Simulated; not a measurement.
The system is Ta2O5.

```
Ta O
1.0
    -2.65173    2.65173    4.79352
     2.65173   -2.65173    4.79352
     2.65173    2.65173   -4.79352
Ta O
2 5
Direct
  0.80191 0.80191 0.00000
  0.19809 0.19809 0.00000
  0.50000 0.50000 0.50000
  0.00000 0.00000 0.50000
  0.00000 0.50000 0.00000
  0.50000 0.00000 0.00000
  0.00000 0.00000 0.00000
```

The cell comes from a database or a generator and needn't be the stable form of this composition.

Program: an electronic-structure code. Alike in all runs: task band structure; potentials or basis built-in PAW; no spin polarisation; cell as given; k mesh 7 × 7 × 7; smearing fermi-dirac 0.05 eV.

Problem. Order these runs on this cell by their pressure, lowest first.
A. level r2SCAN+U; U Ta d U = 8 eV; cutoff (eV) 500; hubbard projectors ortho-atomic (the default); double counting fll (the default)
B. level LDA+U; U Ta d U = 6.2 eV; cutoff (eV) 420; hubbard projectors ortho-atomic (the default); double counting fll (the default)
C. level LDA; cutoff (eV) 420
D. level BLYP; cutoff (eV) 420

Solution. C (-7.2 GPa), B (-5.1 GPa), A (-1.2 GPa), D (2.2 GPa).


Not every run made on this cell is shown here.

Wall-clock times with 7 atoms in the input: BLYP band structure, 6.8 s; LDA band structure, 7.8 s; LDA+U band structure, 11 s; r2SCAN+U band structure, 12 s. They ran on 4 threads of various Arm Neoverse and Intel Xeon processors. The times give a sense of scale, and aren't a controlled comparison. The hosts were shared, so the times are rough. The program was a development build.
